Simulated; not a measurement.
# ThAs: pressure against volume

How stiff is ThAs, and at what volume does the pressure vanish? The cell is scaled evenly, atoms carried along, and solved with LAPW, PAW and all-electron datasets made for the crystal.

Method: DFT PBE, scalar-relativistic.

**1. Starting point**

Symmetry: Fm-3m, No. 225, cubic system. Conventional cell: a = 5.972 Å, b = 5.972 Å, c = 5.972 Å, α = 90.00°, β = 90.00°, γ = 90.00°. Th (site symmetry m-3m) is surrounded by 6 As at 2.99 Å. As (site symmetry m-3m) has 6 Th at 2.99 Å as nearest neighbours.

Coordinates:

```
CELL_PARAMETERS angstrom
0.00000 2.98600 2.98600
2.98600 0.00000 2.98600
2.98600 2.98600 0.00000
ATOMIC_POSITIONS crystal
Th 0.00000 0.00000 0.00000
As 0.50000 0.50000 0.50000
```

The cell is a deposited one (Crystallography Open Database entry 9008741); the temperature and pressure of the measurement aren't taken into account, and nothing was relaxed.

Atoms are numbered in the order of the input: Th1, As2.

**2. Volume × 0.9405, LAPW**

input.yaml reads:

```yaml
crystal:
  lattice:
    - [0.0, 2.9255626535, 2.9255626535]
    - [2.9255626535, 0.0, 2.9255626535]
    - [2.9255626535, 2.9255626535, 0.0]
  atoms:
    - { symbol: Th, position: [0.0, 0.0, 0.0] }
    - { symbol: As, position: [0.5, 0.5, 0.5] }
kpoints:
  mp_grid: { grid: [10, 10, 10] }
scf:
  occupations: { method: fermi_dirac, width: 0.08 }
hamiltonian:
  xc: pbe
  pseudopotentials: { kind: all_electron, lapw: { basis_error: 0.00025 } }
output:
  forces: true
  stress: true
  eigenvalues: true
```

The program printed, cut to the lines that bear on the results:

```text
LAPW: plane waves up to 7.891 Å⁻¹, error target 2.5e-4 eV per atom; small_component_spin mean_spin; As in spheres of 1.436 Å, 23 of its electrons in bands, Dirac shells []; Th in spheres of 1.489 Å, 44 of its electrons in bands, Dirac shells []
[...]
Pseudopotentials: kind: all_electron
Pseudopotential: Th, LAPW, valence charge 44, Koelling and Harmon's equation, gaussian nucleus
Pseudopotential: As, LAPW, valence charge 23, Koelling and Harmon's equation, gaussian nucleus
Functional definition: PBE
[...]
Crystal: 2 atoms, lattice volume = 50.079 Å³
Basis set: ecut = 237.26345800952683 eV, 411 PW (Γ), exchange–correlation at level 2
Bands: 41, of which v1, the nominal top of the filled ones, is band 34 counted from 1 (33 counted from 0)
Symmetry: 48 space group operations
Space group: Fm-3m (ITA 225), of the structure as read, at distance tolerance 3.7e-5 Å
k-points: 47 of 1000
[...]
SCF iter   1: F=—  HF=-780829.529662 eV  |F-HF|=—  |Δ(HF+E_count)|=         —  Δρ=2.26e-2  dr2=4.92e-1  ethr=7.34e-4  ⟨swp⟩=2.1  Hψ=11783  notcnv=0
[...]
the basis was enlarged: its passes take 435.0 KiB over the memory plan, 1 of 1 planned eigensolver slots
[...]
SCF iter   9: F=-780829.403554 eV  HF=-780829.403554 eV  |F-HF|=3.15e-8  |Δ(HF+E_count)|=   5.08e-7  Δρ=1.27e-5  dr2=7.89e-8  ethr=4.20e-9  ⟨swp⟩=2.9  Hψ=5895  notcnv=0
[...]
SCF converged after 9 iterations
Free energy (F): -780829.403554 eV
[...]
E sigma→0 (E₀):  -780829.390509 eV
Entropy (-TS):   -0.026089 eV (-13.045 meV/atom)
Fermi energy:    18.629530 eV
[...]
--- Forces (eV/Å), atoms counted from 1 ---
  atom   1  Th     0.00000000    -0.00000000    -0.00000000
  atom   2  As     0.00000000    -0.00000000    -0.00000000
[...]
--- Stress (GPa, compression-positive) ---
        9.695458       0.000000       0.000000
        0.000000       9.695458       0.000000
        0.000000       0.000000       9.695458
  P = ⅓ Tr σ = 9.6955 GPa (96.955 kbar)
--- Band table (eV; the first three rows and the last of 47) ---
[...]
```

Wall time 38 s (1 thread, shared host).

Result: pressure 9.70 GPa; no gap.

**3. Volume × 0.9405, PAW**

Edit input.yaml of step 2 so:

```diff
@@ -14,3 +14,3 @@
   xc: pbe
-  pseudopotentials: { kind: all_electron, lapw: { basis_error: 0.00025 } }
+  pseudopotentials: { kind: paw }
 output:
@@ -19 +19,2 @@
   eigenvalues: true
+  efg: { contact_densities: true }
```

The program printed, cut to the lines that bear on the results:

```text
Th: output.efg is read without spin–orbit coupling, which moves field gradients at and beside such atoms by some per cent and up to a factor of two; PAW files take it under magnetization.noncollinear and magnetization.spin_orbit
[...]
Pseudopotentials: kind: paw
Pseudopotential: Th, paw, valence charge 12, recommended cutoff 420 eV (normal)
Pseudopotential: As, paw, valence charge 15, recommended cutoff 420 eV (normal)
[... 1 set-up line as earlier in the session ...]
[...]
Crystal: 2 atoms, lattice volume = 50.079 Å³
Basis set: ecut = 420 eV, 941 PW (Γ), exchange–correlation on 60×60×60 points (8 copies of the dense FFT grid, shifted against one another)
Bands: 18, of which v1, the nominal top of the filled ones, is band 14 counted from 1 (13 counted from 0)
[... 2 set-up lines as earlier in the session ...]
k-points: 47 of 1000
[...]
  atom   1  Th    -0.00000000     0.00000000    -0.00000000
  atom   2  As     0.00000000    -0.00000000     0.00000000
[...]
--- Stress (GPa, compression-positive) ---
        9.645275       0.000000       0.000000
       -0.000000       9.645275       0.000000
        0.000000      -0.000000       9.645275
  P = ⅓ Tr σ = 9.6453 GPa (96.453 kbar)
--- PAW observables at the nuclei: V_zz in 10²¹ V/m², potentials from the cell's mean, atoms counted from 1 ---
  atom   1  Th V_zz =    +0.000000   η = 0.0000   by run symmetry: forbidden
            electrostatic potential = -20420.023686 V   contact ρ = 31074657.630279 e/Å³
  atom   2  As V_zz =    +0.000000   η = 0.0000   by run symmetry: forbidden
            electrostatic potential = -4523.929967 V   contact ρ = 235490.359853 e/Å³
--- Band table (eV; the first three rows and the last of 47) ---
  k-point 0: bands = ["-24.6958", "-20.2588", "-20.2588", "-20.2363", "-20.2363", "-20.2363", "-2.4579", "-2.4579", "-2.4579", "3.0743", "13.2880", "13.2880", "13.2880", "15.0174", "15.0174", "15.0174", "16.0272", "16.2985"]
[...]
```

Wall time 8.3 s (1 thread, shared host).

This run gives: pressure 9.65 GPa; no gap.

**4. Volume × 0.9405, crystal datasets**

Edit input.yaml of step 3 so:

```diff
@@ -14,3 +14,3 @@
   xc: pbe
-  pseudopotentials: { kind: paw }
+  pseudopotentials: { kind: all_electron, datasets: crystal }
 output:
```

The program printed, cut to the lines that bear on the results:

```text
[...]
Th: output.efg is read without spin–orbit coupling, which moves field gradients at and beside such atoms by some per cent and up to a factor of two; PAW files take it under magnetization.noncollinear and magnetization.spin_orbit
[...]
[... 1 set-up line as earlier in the session ...]
Pseudopotential: Th, paw, valence charge 12, recommended cutoff 300 eV (normal), Koelling and Harmon's equation, gaussian nucleus
Pseudopotential: As, paw, valence charge 15, recommended cutoff 300 eV (normal), Koelling and Harmon's equation, gaussian nucleus
[... 1 set-up line as earlier in the session ...]
[...]
Crystal: 2 atoms, lattice volume = 50.079 Å³
Basis set: ecut = 300 eV, 609 PW (Γ), exchange–correlation on 48×48×48 points (8 copies of the dense FFT grid, shifted against one another)
Bands: 18, of which v1, the nominal top of the filled ones, is band 14 counted from 1 (13 counted from 0)
[... 1 set-up line as earlier in the session ...]
[...]
  atom   1  Th    -0.00000000    -0.00000000    -0.00000000
  atom   2  As     0.00000000    -0.00000000    -0.00000000
[...]
--- Stress (GPa, compression-positive) ---
        9.694302       0.000000       0.000000
       -0.000000       9.694302      -0.000000
        0.000000      -0.000000       9.694302
  P = ⅓ Tr σ = 9.6943 GPa (96.943 kbar)
--- PAW observables at the nuclei: V_zz in 10²¹ V/m², potentials from the cell's mean, atoms counted from 1 ---
  atom   1  Th V_zz =    +0.000000   η = 0.0000   by run symmetry: forbidden
            electrostatic potential = -20420.128617 V   contact ρ = 31047119.324619 e/Å³
  atom   2  As V_zz =    +0.000000   η = 0.0000   by run symmetry: forbidden
            electrostatic potential = -4523.837129 V   contact ρ = 235561.694650 e/Å³
--- Band table (eV; the first three rows and the last of 47) ---
  k-point 0: bands = ["-20.9532", "-16.5346", "-16.5346", "-16.5123", "-16.5123", "-16.5123", "1.2815", "1.2815", "1.2815", "6.8107", "17.0252", "17.0252", "17.0252", "18.7533", "18.7533", "18.7533", "19.7682"]
[...]
```

Wall time 19 s (1 thread, shared host).

This run gives: pressure 9.69 GPa; no gap.

**5. Volume × 0.98, LAPW**

input.yaml reads:

```yaml
crystal:
  lattice:
    - [0.0, 2.9659591277, 2.9659591277]
    - [2.9659591277, 0.0, 2.9659591277]
    - [2.9659591277, 2.9659591277, 0.0]
  atoms:
    - { symbol: Th, position: [0.0, 0.0, 0.0] }
    - { symbol: As, position: [0.5, 0.5, 0.5] }
kpoints:
  mp_grid: { grid: [10, 10, 10] }
scf:
  occupations: { method: fermi_dirac, width: 0.08 }
hamiltonian:
  xc: pbe
  pseudopotentials: { kind: all_electron, lapw: { basis_error: 0.00025 } }
output:
  forces: true
  stress: true
  eigenvalues: true
```

The program printed, cut to the lines that bear on the results:

```text
LAPW: plane waves up to 7.743 Å⁻¹, error target 2.5e-4 eV per atom; small_component_spin mean_spin; As in spheres of 1.456 Å, 23 of its electrons in bands, Dirac shells []; Th in spheres of 1.510 Å, 44 of its electrons in bands, Dirac shells []
[...]
[... 4 set-up lines as earlier in the session ...]
[...]
Crystal: 2 atoms, lattice volume = 52.183 Å³
Basis set: ecut = 228.4014782104977 eV, 411 PW (Γ), exchange–correlation at level 2
Bands: 41, of which v1, the nominal top of the filled ones, is band 34 counted from 1 (33 counted from 0)
[... 2 set-up lines as earlier in the session ...]
k-points: 47 of 1000
[...]
SCF iter   1: F=—  HF=-780829.626379 eV  |F-HF|=—  |Δ(HF+E_count)|=         —  Δρ=2.24e-2  dr2=5.28e-1  ethr=7.88e-4  ⟨swp⟩=2.0  Hψ=11757  notcnv=0
[...]
the basis was enlarged: its passes take 391.3 KiB over the memory plan, 1 of 1 planned eigensolver slots
[...]
SCF iter  10: F=-780829.494762 eV  HF=-780829.494762 eV  |F-HF|=8.61e-9  |Δ(HF+E_count)|=   7.15e-8  Δρ=4.86e-6  dr2=2.65e-8  ethr=1.93e-10  ⟨swp⟩=3.0  Hψ=6040  notcnv=0
[...]
SCF converged after 10 iterations
Free energy (F): -780829.494762 eV
[...]
E sigma→0 (E₀):  -780829.481054 eV
Entropy (-TS):   -0.027417 eV (-13.709 meV/atom)
Fermi energy:    17.838018 eV
[...]
--- Forces (eV/Å), atoms counted from 1 ---
  atom   1  Th     0.00000000    -0.00000000     0.00000000
  atom   2  As     0.00000000    -0.00000000    -0.00000000
[...]
--- Stress (GPa, compression-positive) ---
        4.387461      -0.000000      -0.000000
       -0.000000       4.387461       0.000000
       -0.000000       0.000000       4.387461
  P = ⅓ Tr σ = 4.3875 GPa (43.875 kbar)
--- Band table (eV; the first three rows and the last of 47) ---
[...]
```

Wall time 41 s (1 thread, shared host).

This run gives: pressure 4.39 GPa; no gap.

**6. Volume × 0.98, PAW**

Edit input.yaml of step 5 so:

```diff
@@ -14,3 +14,3 @@
   xc: pbe
-  pseudopotentials: { kind: all_electron, lapw: { basis_error: 0.00025 } }
+  pseudopotentials: { kind: paw }
 output:
@@ -19 +19,2 @@
   eigenvalues: true
+  efg: { contact_densities: true }
```

The program printed, cut to the lines that bear on the results:

```text
Th: output.efg is read without spin–orbit coupling, which moves field gradients at and beside such atoms by some per cent and up to a factor of two; PAW files take it under magnetization.noncollinear and magnetization.spin_orbit
[...]
[... 4 set-up lines as earlier in the session ...]
[...]
Crystal: 2 atoms, lattice volume = 52.183 Å³
Basis set: ecut = 420 eV, 965 PW (Γ), exchange–correlation on 60×60×60 points (8 copies of the dense FFT grid, shifted against one another)
Bands: 18, of which v1, the nominal top of the filled ones, is band 14 counted from 1 (13 counted from 0)
[... 2 set-up lines as earlier in the session ...]
k-points: 47 of 1000
[...]
  atom   1  Th    -0.00000000    -0.00000000    -0.00000000
  atom   2  As     0.00000000    -0.00000000    -0.00000000
[...]
--- Stress (GPa, compression-positive) ---
        4.341132       0.000000       0.000000
       -0.000000       4.341132      -0.000000
        0.000000       0.000000       4.341132
  P = ⅓ Tr σ = 4.3411 GPa (43.411 kbar)
--- PAW observables at the nuclei: V_zz in 10²¹ V/m², potentials from the cell's mean, atoms counted from 1 ---
  atom   1  Th V_zz =    +0.000000   η = 0.0000   by run symmetry: forbidden
            electrostatic potential = -20418.961155 V   contact ρ = 31074648.940859 e/Å³
  atom   2  As V_zz =    +0.000000   η = 0.0000   by run symmetry: forbidden
            electrostatic potential = -4523.068994 V   contact ρ = 235490.222403 e/Å³
--- Band table (eV; the first three rows and the last of 47) ---
  k-point 0: bands = ["-25.5064", "-20.9281", "-20.9281", "-20.9079", "-20.9079", "-20.9079", "-3.2575", "-3.2575", "-3.2575", "2.5380", "12.6490", "12.6490", "12.6490", "14.3800", "14.3800", "14.3800", "15.3317", "15.5790"]
[...]
```

It took 8.5 s on 1 thread, shared host.

Result: pressure 4.34 GPa; no gap.

[end of part 1 of 2]
